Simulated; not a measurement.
**La6C: a trial structure relaxed**

Aim: relax a trial structure of La6C and see where it ends.

Computed with an electronic-structure code (DFT PBE, scalar-relativistic, plane waves, PAW, unless a step's input says otherwise).

### Step 1. The structure to begin with

Symmetry: Fm-3m, No. 225, cubic system. The conventional cell has a = 9.406 Å, b = 9.406 Å, c = 9.406 Å, α = 90.00°, β = 90.00°, γ = 90.00°. La (site symmetry mmm) has 8 La at 3.33 Å and 2 C at 3.33 Å in its first shell of neighbours. C (site symmetry m-3m) is surrounded by 12 La at 3.33 Å.

Coordinates:

```xyz
7
Lattice="0.0000 4.7031 4.7031 4.7031 0.0000 4.7031 4.7031 4.7031 0.0000" Properties=species:S:1:pos:R:3 pbc="T T T"
La    2.3516    2.3516    4.7031
La    2.3516    4.7031    2.3516
La    2.3516    2.3516    0.0000
La    2.3516    0.0000    2.3516
La    4.7031    2.3516    2.3516
La    0.0000    2.3516    2.3516
C     0.0000    0.0000    0.0000
```

Recipe of the guess: species swapped into a database cell of Zn6Mo (Fm-3m, No. 225), with La on the Zn sites and C on the Mo sites. Lengths come from tabulated atomic sizes and are only a guess.

### Step 2. Probe: one point on a coarse mesh

Contents of input.yaml:

```yaml
crystal:
  lattice:
    - [0.0, 4.70314331, 4.70314331]
    - [4.70314331, 0.0, 4.70314331]
    - [4.70314331, 4.70314331, 0.0]
  atoms:
    - { symbol: La, position: [0.5, 0.5, 0.0] }
    - { symbol: La, position: [0.5, 0.0, 0.5] }
    - { symbol: La, position: [0.0, 0.0, 0.5] }
    - { symbol: La, position: [0.0, 0.5, 0.0] }
    - { symbol: La, position: [0.0, 0.5, 0.5] }
    - { symbol: La, position: [0.5, 0.0, 0.0] }
    - { symbol: C, position: [0.0, 0.0, 0.0] }
basis:
  ecutwfc: 420
kpoints:
  mp_grid: { grid: [4, 4, 4] }
hamiltonian:
  xc: pbe
scf:
  occupations: { method: gaussian, width: 0.1 }
  lower_state_search: "off"
output:
  forces: true
  stress: true
  eigenvalues: true
```

Launch:

```sh
$ dft run input.yaml --threads 1 --pin off --max-ram 2560MiB --backend cpu --events-out ev --progress --plain --runs-dir out
```

What it wrote, cut to the lines that bear on the results:

```text
Warning: RAYON_NUM_THREADS=1 ignored (pool sized by the plan → 1); use --threads N
[...]
Pseudopotentials: kind: paw
Pseudopotential: La, paw, valence charge 11, recommended cutoff 420 eV (normal), La.paw
Pseudopotential: C, paw, valence charge 4, recommended cutoff 420 eV (normal), C.paw
Functional definition: PBE
[...]
Crystal: 7 atoms, lattice volume = 208.063 Å³
Basis set: ecut = 420 eV, 4015 PW (Γ), exchange–correlation on 90×90×90 points (8 copies of the dense FFT grid, shifted against one another)
Bands: 42, of which v1, the nominal top of the filled ones, is band 35 counted from 1 (34 counted from 0)
Symmetry: 48 space group operations
Space group: Fm-3m (ITA 225), of the structure as read, at distance tolerance 5.9e-5 Å
k-points: 8 of 64
[...]
SCF iter   1: F=—  HF=-37746.216880 eV  |F-HF|=—  |Δ(HF+E_count)|=         —  Δρ=5.40e-3  dr2=1.38e-1  ethr=1.77e-3  ⟨swp⟩=5.0  Hψ=1576  notcnv=0
[...]
SCF iter   6: F=-37746.183473 eV  HF=-37746.183473 eV  |F-HF|=2.20e-8  |Δ(HF+E_count)|=   5.97e-7  Δρ=5.23e-6  dr2=5.78e-8  ethr=1.43e-10  ⟨swp⟩=9.6  Hψ=2022  notcnv=0
[...]
SCF converged after 6 iterations
Free energy (F): -37746.183473 eV
[...]
E sigma→0 (E₀):  -37746.153463 eV
Entropy (-TS):   -0.060020 eV (-8.574 meV/atom)
Fermi energy:    12.000080 eV
[...]
--- Forces (eV/Å), atoms counted from 1 ---
  atom   1  La     0.00000000    -0.00000000     0.00000000
  atom   2  La     0.00000000    -0.00000000     0.00000000
  atom   3  La     0.00000000     0.00000000    -0.00000000
  atom   4  La     0.00000000    -0.00000000    -0.00000000
  atom   5  La     0.00000000    -0.00000000     0.00000000
  atom   6  La     0.00000000     0.00000000    -0.00000000
  atom   7  C     -0.00000000     0.00000000    -0.00000000
[...]
--- Stress (GPa, compression-positive) ---
        0.804217      -0.000000       0.000000
        0.000000       0.804217      -0.000000
       -0.000000       0.000000       0.804217
  P = ⅓ Tr σ = 0.8042 GPa (8.042 kbar)
--- Band table (eV; the first three rows and the last of 8) ---
[...]
```

It took 12 s on 1 thread of Intel Xeon at 2.50GHz (Skylake/Cascade Lake), shared host; peak memory 0.48 GiB.

From the probe: pressure 0.8 GPa, largest force 0.00 eV/Å, gap on this mesh none (metal). The coarse relaxation is skipped.

### Step 3. Full relaxation

input.yaml, as its differences from that of step 2:

```diff
@@ -16,3 +16,3 @@
 kpoints:
-  mp_grid: { grid: [4, 4, 4] }
+  mp_grid: { grid: [8, 8, 8] }
 hamiltonian:
@@ -21,3 +21,2 @@
   occupations: { method: gaussian, width: 0.1 }
-  lower_state_search: "off"
 output:
@@ -26 +25,6 @@
   eigenvalues: true
+relax:
+  adjacent_minimum: "off"
+  f_tol: 0.01
+  max_steps: 80
+  cell: { stress_tol: 0.05 }
```

Launch:

```sh
$ dft run input.yaml --threads 1 --pin off --max-ram 2560MiB --backend cpu --events-out ev --progress --plain --runs-dir out
```

What it wrote:

```text
Warning: RAYON_NUM_THREADS=1 ignored (pool sized by the plan → 1); use --threads N
Engine: dft, x86_64-unknown-linux-gnu
[... 4 set-up lines as earlier in the session ...]
  parameter kappa = 0.804
  parameter beta = 0.06672455060314922
  exchange = pbe_x(kappa = kappa, mu = beta*pi^2/3)
  correlation = pbe_c(beta = beta)
Crystal: 7 atoms, lattice volume = 208.063 Å³
Basis set: ecut = 420 eV, 4015 PW (Γ), exchange–correlation on 90×90×90 points (8 copies of the dense FFT grid, shifted against one another)
Bands: 42, of which v1, the nominal top of the filled ones, is band 35 counted from 1 (34 counted from 0)
[... 2 set-up lines as earlier in the session ...]
k-points: 29 of 512
Non-local potential: La, projectors of the file, l = 0: 3, l = 1: 2, l = 2: 2, l = 3: 3
Non-local potential: C, projectors of the file, l = 0: 2, l = 1: 2, l = 2: 1
PAW form: soft (Blöchl's): semilocal exchange-correlation on the pseudo side does not see the compensation charge
PAW one-centre angular grid: La, 590 points (default); XC on 64 Gauss nodes
PAW one-centre angular grid: C, 110 points (default); XC on 64 Gauss nodes
Initial density: superposition of atomic densities (neutral atoms: chi_scale 0, normalization atom), corrected by the library's trained network
Initial wavefunctions: pseudopotential atomic-orbital guess
Functional: x = pbe(κ = 0.804, μ = 0.2195149727645171), c = pbe(β = 0.06672455060314922)
SCF iter   1: F=—  HF=-37746.228267 eV  |F-HF|=—  |Δ(HF+E_count)|=         —  Δρ=5.83e-3  dr2=1.78e-1  ethr=1.77e-3  ⟨swp⟩=5.0  Hψ=5742  notcnv=0
preconditioner: auto → Kerker (q_TF=auto, 2.275 Å⁻¹)  [metal: Δε(μ)=0.006 eV  Ē_g=11.430 eV  σ=0.100 eV  W_gap=0.03  n_scr=50 (ndim 8)  ℏωp=19.6 eV  f_vac=0.000  D(μ)=11.91/eV (n_scr^D=112)]
SCF iter   2: F=—  HF=-37746.202365 eV  |F-HF|=—  |Δ(HF+E_count)|=   2.59e-2  Δρ=3.27e-3  dr2=6.04e-2  ethr=2.55e-4  ⟨swp⟩=2.6  Hψ=1762  notcnv=0  defer=13
SCF iter   3: F=—  HF=-37746.195111 eV  |F-HF|=—  |Δ(HF+E_count)|=   7.25e-3  Δρ=2.41e-3  dr2=2.48e-2  ethr=8.63e-5  ⟨swp⟩=2.1  Hψ=1620  notcnv=0  defer=13
SCF iter   4: F=—  HF=-37746.192257 eV  |F-HF|=—  |Δ(HF+E_count)|=   2.85e-3  Δρ=4.89e-4  dr2=6.58e-4  ethr=3.55e-5  ⟨swp⟩=2.0  Hψ=1463  notcnv=0  defer=13
SCF iter   5: F=—  HF=-37746.192351 eV  |F-HF|=—  |Δ(HF+E_count)|=   9.39e-5  Δρ=1.27e-4  dr2=5.37e-5  ethr=9.40e-7  ⟨swp⟩=2.1  Hψ=1936  notcnv=0  defer=13
SCF iter   6: F=—  HF=-37746.192255 eV  |F-HF|=—  |Δ(HF+E_count)|=   9.59e-5  Δρ=3.14e-5  dr2=6.36e-6  ethr=7.67e-8  ⟨swp⟩=2.0  Hψ=1895  notcnv=0  defer=14
SCF iter   7: F=—  HF=-37746.192254 eV  |F-HF|=—  |Δ(HF+E_count)|=   5.33e-7  Δρ=1.02e-5  dr2=4.48e-7  ethr=9.08e-9  ⟨swp⟩=2.0  Hψ=1401  notcnv=0  defer=14
SCF iter   8: F=-37746.192254 eV  HF=-37746.192254 eV  |F-HF|=5.65e-9  |Δ(HF+E_count)|=   3.53e-8  Δρ=2.58e-6  dr2=2.48e-8  ethr=1.43e-10  ⟨swp⟩=11.3  Hψ=5723  notcnv=0
SCF 1 converged in 8 iterations: F = -37746.192254 eV  dr2 = 2.48e-8
relax step   1: F+E_penalty+E_count = -37746.19225426 eV  Δ(F+E_penalty+E_count) = +0.000e0 eV  max|allowed force component| = 9.166e-30 eV/Å  Δτ_max = 0.0000 Å  P = +0.674 GPa  Ω = 208.063 Å³  (8 SCF iters, dr2 threshold 1.00e-7 eV, accepted)
Crystal: 7 atoms, lattice volume = 212.987 Å³
Basis set: ecut = 420 eV, 4111 PW (Γ), exchange–correlation on 90×90×90 points (8 copies of the dense FFT grid, shifted against one another)
Initial density: handed on by an earlier stage of this run
Initial wavefunctions: those handed on with the density
iter 1 solved again at ethr=1.65e-5 eV; its pass at ethr=3.10e-3 eV (dr2=1.15e-2 eV) is discarded
SCF iter   1: F=—  HF=-37746.202852 eV  |F-HF|=—  |Δ(HF+E_count)|=         —  Δρ=1.51e-3  dr2=1.12e-2  ethr=1.65e-5  ⟨swp⟩=1.9  Hψ=6613  notcnv=0
preconditioner: auto → Kerker (q_TF=auto, 2.266 Å⁻¹)  [metal: Δε(μ)=0.010 eV  Ē_g=11.380 eV  σ=0.100 eV  W_gap=0.06  n_scr=50 (ndim 8)  ℏωp=19.4 eV  f_vac=0.000  D(μ)=12.91/eV (n_scr^D=136)]
SCF iter   2: F=—  HF=-37746.200947 eV  |F-HF|=—  |Δ(HF+E_count)|=   1.91e-3  Δρ=8.41e-4  dr2=3.02e-3  ethr=1.60e-5  ⟨swp⟩=2.0  Hψ=1410  notcnv=0
SCF iter   3: F=—  HF=-37746.200343 eV  |F-HF|=—  |Δ(HF+E_count)|=   6.04e-4  Δρ=4.18e-4  dr2=1.13e-3  ethr=4.32e-6  ⟨swp⟩=2.0  Hψ=1534  notcnv=0
SCF iter   4: F=—  HF=-37746.200138 eV  |F-HF|=—  |Δ(HF+E_count)|=   2.05e-4  Δρ=1.07e-4  dr2=6.33e-5  ethr=1.61e-6  ⟨swp⟩=2.0  Hψ=1509  notcnv=0
SCF iter   5: F=—  HF=-37746.200020 eV  |F-HF|=—  |Δ(HF+E_count)|=   1.18e-4  Δρ=3.26e-5  dr2=6.39e-6  ethr=9.05e-8  ⟨swp⟩=2.0  Hψ=2107  notcnv=0
SCF iter   6: F=-37746.200019 eV  HF=-37746.200019 eV  |F-HF|=1.60e-7  |Δ(HF+E_count)|=   4.66e-7  Δρ=9.74e-6  dr2=4.55e-7  ethr=1.00e-9  ⟨swp⟩=7.4  Hψ=5944  notcnv=0
SCF 2 converged in 6 iterations: F = -37746.200019 eV  dr2 = 4.55e-7
relax step   2: F+E_penalty+E_count = -37746.20001902 eV  Δ(F+E_penalty+E_count) = -7.765e-3 eV  max|allowed force component| = 3.309e-29 eV/Å  Δτ_max = 0.0000 Å  P = -0.100 GPa  Ω = 212.987 Å³  energy of the carried Pulay correction = -8.316e-4 eV  (6 SCF iters, dr2 threshold 7.00e-7 eV, accepted)
Crystal: 7 atoms, lattice volume = 212.337 Å³
iter 1 solved again at ethr=2.52e-7 eV; its pass at ethr=3.10e-3 eV (dr2=1.76e-4 eV) is discarded
SCF iter   1: F=—  HF=-37746.200490 eV  |F-HF|=—  |Δ(HF+E_count)|=         —  Δρ=2.01e-4  dr2=2.01e-4  ethr=2.52e-7  ⟨swp⟩=2.1  Hψ=6437  notcnv=0
preconditioner: auto → Kerker (q_TF=auto, 2.268 Å⁻¹)  [metal: Δε(μ)=0.005 eV  Ē_g=11.377 eV  σ=0.100 eV  W_gap=0.03  n_scr=50 (ndim 8)  ℏωp=19.4 eV  f_vac=0.000  D(μ)=12.77/eV (n_scr^D=136)]
SCF iter   2: F=—  HF=-37746.200460 eV  |F-HF|=—  |Δ(HF+E_count)|=   3.00e-5  Δρ=1.10e-4  dr2=5.10e-5  ethr=2.52e-7  ⟨swp⟩=2.0  Hψ=1430  notcnv=0
SCF iter   3: F=—  HF=-37746.200448 eV  |F-HF|=—  |Δ(HF+E_count)|=   1.19e-5  Δρ=5.45e-5  dr2=1.92e-5  ethr=7.29e-8  ⟨swp⟩=2.0  Hψ=1540  notcnv=0
SCF iter   4: F=—  HF=-37746.200337 eV  |F-HF|=—  |Δ(HF+E_count)|=   1.10e-4  Δρ=1.29e-5  dr2=8.84e-7  ethr=2.74e-8  ⟨swp⟩=2.0  Hψ=1515  notcnv=0
SCF iter   5: F=—  HF=-37746.200337 eV  |F-HF|=—  |Δ(HF+E_count)|=   1.27e-7  Δρ=3.71e-6  dr2=8.19e-8  ethr=1.26e-9  ⟨swp⟩=2.1  Hψ=1515  notcnv=0
SCF iter   6: F=-37746.200337 eV  HF=-37746.200337 eV  |F-HF|=3.95e-9  |Δ(HF+E_count)|=   1.01e-8  Δρ=1.36e-6  dr2=9.15e-9  ethr=3.57e-11  ⟨swp⟩=6.9  Hψ=5354  notcnv=0
SCF 3 converged in 6 iterations: F = -37746.200337 eV  dr2 = 9.15e-9
relax step   3: F+E_penalty+E_count = -37746.20033714 eV  Δ(F+E_penalty+E_count) = -3.181e-4 eV  max|allowed force component| = 3.651e-29 eV/Å  Δτ_max = 0.0000 Å  P = -0.003 GPa  Ω = 212.337 Å³  energy of the carried Pulay correction = -7.230e-4 eV  (6 SCF iters, dr2 threshold 2.50e-8 eV, accepted)
Initial wavefunctions: pseudopotential atomic-orbital guess (no wavefunctions were taken with the density)
iter 1 solved again at ethr=6.55e-8 eV; its pass at ethr=3.10e-3 eV (dr2=4.59e-5 eV) is discarded
SCF iter   1: F=—  HF=-37746.201226 eV  |F-HF|=—  |Δ(HF+E_count)|=         —  Δρ=2.65e-5  dr2=6.79e-7  ethr=6.55e-8  ⟨swp⟩=5.7  Hψ=9918  notcnv=0
preconditioner: auto → Kerker (q_TF=auto, 2.268 Å⁻¹)  [metal: Δε(μ)=0.006 eV  Ē_g=11.378 eV  σ=0.100 eV  W_gap=0.03  n_scr=50 (ndim 8)  ℏωp=19.4 eV  f_vac=0.000  D(μ)=12.79/eV (n_scr^D=136)]
SCF iter   2: F=—  HF=-37746.201125 eV  |F-HF|=—  |Δ(HF+E_count)|=   1.01e-4  Δρ=1.34e-5  dr2=1.84e-7  ethr=9.69e-10  ⟨swp⟩=2.1  Hψ=1860  notcnv=0
SCF iter   3: F=—  HF=-37746.201125 eV  |F-HF|=—  |Δ(HF+E_count)|=   1.45e-7  Δρ=7.94e-6  dr2=2.01e-8  ethr=2.62e-10  ⟨swp⟩=2.0  Hψ=1459  notcnv=0
SCF iter   4: F=—  HF=-37746.201125 eV  |F-HF|=—  |Δ(HF+E_count)|=   9.65e-8  Δρ=8.64e-7  dr2=7.68e-10  ethr=2.87e-11  ⟨swp⟩=2.0  Hψ=1855  notcnv=0
SCF iter   5: F=—  HF=-37746.201125 eV  |F-HF|=—  |Δ(HF+E_count)|=  9.39e-10  Δρ=1.72e-7  dr2=1.82e-10  ethr=1.10e-12  ⟨swp⟩=2.0  Hψ=1859  notcnv=0
SCF iter   6: F=-37746.201125 eV  HF=-37746.201125 eV  |F-HF|=1.46e-11  |Δ(HF+E_count)|=  2.91e-11  Δρ=4.06e-8  dr2=6.21e-12  ethr=1.00e-12  ⟨swp⟩=6.6  Hψ=4765  notcnv=0
SCF 4 converged in 6 iterations: F = -37746.201125 eV  dr2 = 6.21e-12
relax step   4: F+E_penalty+E_count = -37746.20112498 eV  Δ(F+E_penalty+E_count) = -7.878e-4 eV  max|allowed force component| = 3.726e-29 eV/Å  Δτ_max = 0.0000 Å  P = +0.001 GPa  Ω = 212.337 Å³  stress off target by 1.13e-3 GPa  SCF on the basis re-selected at this cell (its energy is not comparable with the rows above)  (6 SCF iters)
basis re-selected at this cell: Δ(F+E_penalty+E_count) = -7.878e-4 eV, ΔP = +0.004 GPa vs the last step (what re-selecting the basis moved, of the pressure what is left beyond the Pulay correction that the steps carried, after the strain that the cell walked since its last selection, with what the two solves' SCF thresholds leave and, on support functions, any second-order correction that the steps lacked; it is no measure of the basis error at this ecutwfc). This SCF's stress stands 1.13e-3 GPa from its target on what of the cell is left free (relax.cell.stress_tol is 5.00e-2 GPa) and its largest allowed force component is 3.73e-29 eV/Å (relax.f_tol is 1.00e-2 eV/Å): within both
SCF converged after 6 iterations
Free energy (F): -37746.201125 eV
Harris-Foulkes:  -37746.201125 eV  (|F-HF|=1.46e-11)
Internal energy: -37746.137184 eV  (E = F + TS)
E sigma→0 (E₀):  -37746.169154 eV
Entropy (-TS):   -0.063941 eV (-9.134 meV/atom)
Fermi energy:    11.742158 eV
--- Per-component energies (eV) ---
  E_band       = -189.820715
  E_kinetic    = 1252.529235
  E_local      = -2104.879647  (includes V_loc(G=0)·N_el)
  E_nonlocal   = 597.207507
  E_hartree    = 698.334173
  E_xc         = -886.894095
  E_vxc        = -949.362901  (∫ρ·V_xc dr)
  E_paw        = -32594.682857  (= ΣΔE_a)
  E_vpaw       = -381.983251  (= ΣTr[D̂ρ^β])
  E_aug_tail   = 0.000003  (compensation charges beyond the density's cutoff)
  E_ewald      = -4707.751502
  E_smearing   = -0.063941  (= −TS)
  E_closure    = -0.000000  (closes the sum)
  Σ components = -37746.201125   (vs F -37746.201125, Δ=0.00e0)
--- Forces (eV/Å), atoms counted from 1 ---
  atom   1  La     0.00000000    -0.00000000     0.00000000
  atom   2  La     0.00000000    -0.00000000     0.00000000
  atom   3  La     0.00000000    -0.00000000     0.00000000
  atom   4  La     0.00000000    -0.00000000    -0.00000000
  atom   5  La     0.00000000    -0.00000000    -0.00000000
  atom   6  La     0.00000000    -0.00000000     0.00000000
  atom   7  C     -0.00000000     0.00000000     0.00000000
  max |Σ_I F_I| component: 2.42e-28 eV/Å
--- Stress (GPa, compression-positive) ---
        0.001130      -0.000000      -0.000000
       -0.000000       0.001130      -0.000000
       -0.000000      -0.000000       0.001130
  P = ⅓ Tr σ = 0.0011 GPa (0.011 kbar)
--- Band table (eV; the first three rows and the last of 29) ---
  k-point 0: bands = ["-21.1386", "-20.6961", "-20.6961", "-20.6961", "-20.4801", "-20.4801", "-6.4501", "-5.6726", "-5.6726", "-5.6726", "-5.5057", "-5.5057", "-5.5057", "-4.2729", "-4.2729", "-4.2729", "-3.5769", "-3.5769", "-3.5226", "-3.5226", "-3.5226", "-3.5166", "-3.5166", "-3.5166", "3.3282", "8.6927", "9.2877", "10.5480", "10.5480", "10.5480", "10.6704", "10.6704", "10.6704", "10.7428", "10.7428", "11.4266", "11.4266", "11.4266", "12.5493", "12.9711", "13.2134", "13.2342"]
  k-point 1: bands = ["-21.1228", "-20.7141", "-20.6883", "-20.6883", "-20.4888", "-20.4888", "-6.3895", "-5.6855", "-5.6123", "-5.6123", "-5.4787", "-5.4681", "-5.4681", "-4.3075", "-4.3075", "-4.2469", "-3.6455", "-3.6455", "-3.6348", "-3.5539", "-3.5451", "-3.5451", "-3.5285", "-3.5285", "3.3719", "8.8284", "9.4138", "10.5059", "10.6124", "10.6457", "10.6457", "10.7554", "10.7554", "10.8371", "10.8371", "11.2043", "11.4931", "11.4931", "12.8299", "12.9452", "12.9452", "12.9551"]
  k-point 2: bands = ["-21.0774", "-20.7648", "-20.6658", "-20.6658", "-20.5132", "-20.5132", "-6.2302", "-5.7241", "-5.4437", "-5.4437", "-5.3826", "-5.3620", "-5.3620", "-4.4052", "-4.4052", "-4.1719", "-3.9535", "-3.8796", "-3.8796", "-3.6419", "-3.5584", "-3.5584", "-3.5521", "-3.5521", "3.4804", "9.1889", "9.7383", "10.1007", "10.6177", "10.7710", "10.7710", "10.8832", "10.8832", "11.1929", "11.2545", "11.2545", "11.7583", "11.7583", "12.5426", "12.6538", "12.6538", "12.9586"]
  k-point 28: bands = ["-20.8625", "-20.8625", "-20.7051", "-20.7050", "-20.5433", "-20.5433", "-5.4831", "-5.4831", "-5.2752", "-5.2746", "-5.1172", "-5.1008", "-4.5996", "-4.5885", "-4.5885", "-4.5842", "-4.5370", "-4.5370", "-4.0212", "-4.0039", "-3.8357", "-3.8128", "-3.6834", "-3.6834", "3.7478", "9.8567", "9.8567", "10.4204", "10.9635", "10.9635", "11.4098", "11.5088", "11.5341", "11.5341", "11.5482", "11.8305", "12.0677", "12.4118", "12.5228", "12.5228", "12.8961", "12.8961"]
--- Relaxed structure (3 steps of the walk, 3 accepted, 1 SCFs on fresh bases) ---
  F+E_penalty+E_count = -37746.20112498 eV   max|allowed force component| = 3.726e-29 eV/Å   (the final SCF, on the basis selected at the relaxed cell)
  cell:  # Å, volume = 212.3375 Å³
    - [4.776911280839617e-34, 4.735133242920637, 4.735133242920637]
    - [4.735133242920637, 2.547686016447795e-33, 4.735133242920637]
    - [4.735133242920637, 4.735133242920637, 9.107977508800867e-34]
  atoms:
    - { symbol: La, position: [0.49999999999999994, 0.49999999999999994, 0.0] }
    - { symbol: La, position: [0.49999999999999994, 0.0, 0.4999999999999999] }
    - { symbol: La, position: [4.7940598928904904e-35, 4.7940598928904904e-35, 0.49999999999999994] }
    - { symbol: La, position: [0.0, 0.49999999999999994, 0.0] }
    - { symbol: La, position: [0.0, 0.49999999999999994, 0.4999999999999999] }
    - { symbol: La, position: [0.49999999999999994, 0.0, 0.0] }
    - { symbol: C, position: [-6.630736788408956e-36, 4.951153259547627e-36, 6.565990938046036e-36] }
```

Wall time 2.8 min (1 thread of Intel Xeon at 2.50GHz (Skylake/Cascade Lake), shared host); peak memory 0.6 GiB.

The steps of the relaxation:

| step | energy from step 1 (eV/cell) | largest force component (eV/Å) | pressure (GPa) | volume (Å³) |
| --- | --- | --- | --- | --- |
| 1 | 0.0000 | 0.0000 | 0.67 | 208.06 |
| 2 | -0.0078 | 0.0000 | -0.10 | 212.99 |
| 3 | -0.0081 | 0.0000 | 0.00 | 212.34 |
| 4 | -0.0089 | 0.0000 | 0.00 | 212.34 |

Step 1 is the start. Step 4 repeats the geometry before it on a plane-wave basis chosen anew for that cell, so its energy need not be comparable with the rows above.

Lengths and angles in the start's conventional setting:

|  | before | after | change |
| --- | --- | --- | --- |
| a (Å) | 9.406 | 9.470 | +0.7 % |
| b (Å) | 9.406 | 9.470 | +0.7 % |
| c (Å) | 9.406 | 9.470 | +0.7 % |
| volume (Å³/atom) | 29.72 | 30.33 | +2.1 % |
| shortest distance (Å) | 3.326 | 3.348 | +0.7 % |
| space group (0.01 Å) | Fm-3m | Fm-3m | same |

Forces and stress were held to the start's 48 operations: a distortion of lower symmetry was not tested.

### Step 4. Changed: chi_scale 0.0

input.yaml, as its differences from that of step 3:

```diff
@@ -2,5 +2,5 @@
   lattice:
-    - [0.0, 4.70314331, 4.70314331]
-    - [4.70314331, 0.0, 4.70314331]
-    - [4.70314331, 4.70314331, 0.0]
+    - [0.0, 4.7351332429, 4.7351332429]
+    - [4.7351332429, 0.0, 4.7351332429]
+    - [4.7351332429, 4.7351332429, 0.0]
   atoms:
@@ -21,10 +21,6 @@
   occupations: { method: gaussian, width: 0.1 }
+  initial_density: { chi_scale: 0.0 }
 output:
   forces: true
+  eigenvalues: true
   stress: true
-  eigenvalues: true
-relax:
-  adjacent_minimum: "off"
-  f_tol: 0.01
-  max_steps: 80
-  cell: { stress_tol: 0.05 }
```

Launch:

```sh
$ dft run input.yaml --threads 1 --pin off --max-ram 2560MiB --backend cpu --events-out ev --progress --plain --runs-dir out
```

What it wrote, cut to the lines that bear on the results:

```text
Warning: RAYON_NUM_THREADS=1 ignored (pool sized by the plan → 1); use --threads N
[...]
[... 4 set-up lines as earlier in the session ...]
[...]
Crystal: 7 atoms, lattice volume = 212.337 Å³
Basis set: ecut = 420 eV, 4111 PW (Γ), exchange–correlation on 90×90×90 points (8 copies of the dense FFT grid, shifted against one another)
Bands: 42, of which v1, the nominal top of the filled ones, is band 35 counted from 1 (34 counted from 0)
[... 1 set-up line as earlier in the session ...]
Space group: Fm-3m (ITA 225), of the structure as read, at distance tolerance 6.0e-5 Å
k-points: 29 of 512
[...]
SCF iter   1: F=—  HF=-37748.033968 eV  |F-HF|=—  |Δ(HF+E_count)|=         —  Δρ=3.79e-2  dr2=7.11e0  ethr=3.10e-3  ⟨swp⟩=4.9  Hψ=5652  notcnv=0
[...]
SCF iter   9: F=-37746.201125 eV  HF=-37746.201125 eV  |F-HF|=1.97e-8  |Δ(HF+E_count)|=   4.65e-7  Δρ=4.88e-6  dr2=5.98e-8  ethr=1.43e-10  ⟨swp⟩=10.3  Hψ=7007  notcnv=0
[...]
SCF converged after 9 iterations
Free energy (F): -37746.201125 eV
[...]
E sigma→0 (E₀):  -37746.169154 eV
Entropy (-TS):   -0.063942 eV (-9.135 meV/atom)
Fermi energy:    11.742159 eV
[...]
--- Forces (eV/Å), atoms counted from 1 ---
  atom   1  La     0.00000000     0.00000000     0.00000000
  atom   2  La     0.00000000     0.00000000    -0.00000000
  atom   3  La     0.00000000     0.00000000    -0.00000000
  atom   4  La     0.00000000    -0.00000000     0.00000000
  atom   5  La     0.00000000    -0.00000000     0.00000000
  atom   6  La     0.00000000    -0.00000000     0.00000000
  atom   7  C     -0.00000000    -0.00000000    -0.00000000
[...]
--- Stress (GPa, compression-positive) ---
        0.001102       0.000000      -0.000000
        0.000000       0.001102      -0.000000
        0.000000       0.000000       0.001102
  P = ⅓ Tr σ = 0.0011 GPa (0.011 kbar)
--- Band table (eV; the first three rows and the last of 29) ---
[...]
```

It took 53 s on 1 thread of Intel Xeon at 2.50GHz (Skylake/Cascade Lake), shared host; peak memory 0.57 GiB.

```tsv
run	ending	energy change	pressure (GPa)	gap (eV)	force (eV/Å)	cycles	time
step 3	converged	0	0.0	0.00	0.00	-	2.8 min
variant	converged	0.0 meV/atom	0.0	0.00	0.00	9	53 s
```

Same state: the changed start leaves the energy within 0.5 meV/atom.

(Part 1 of 2 ends here.)
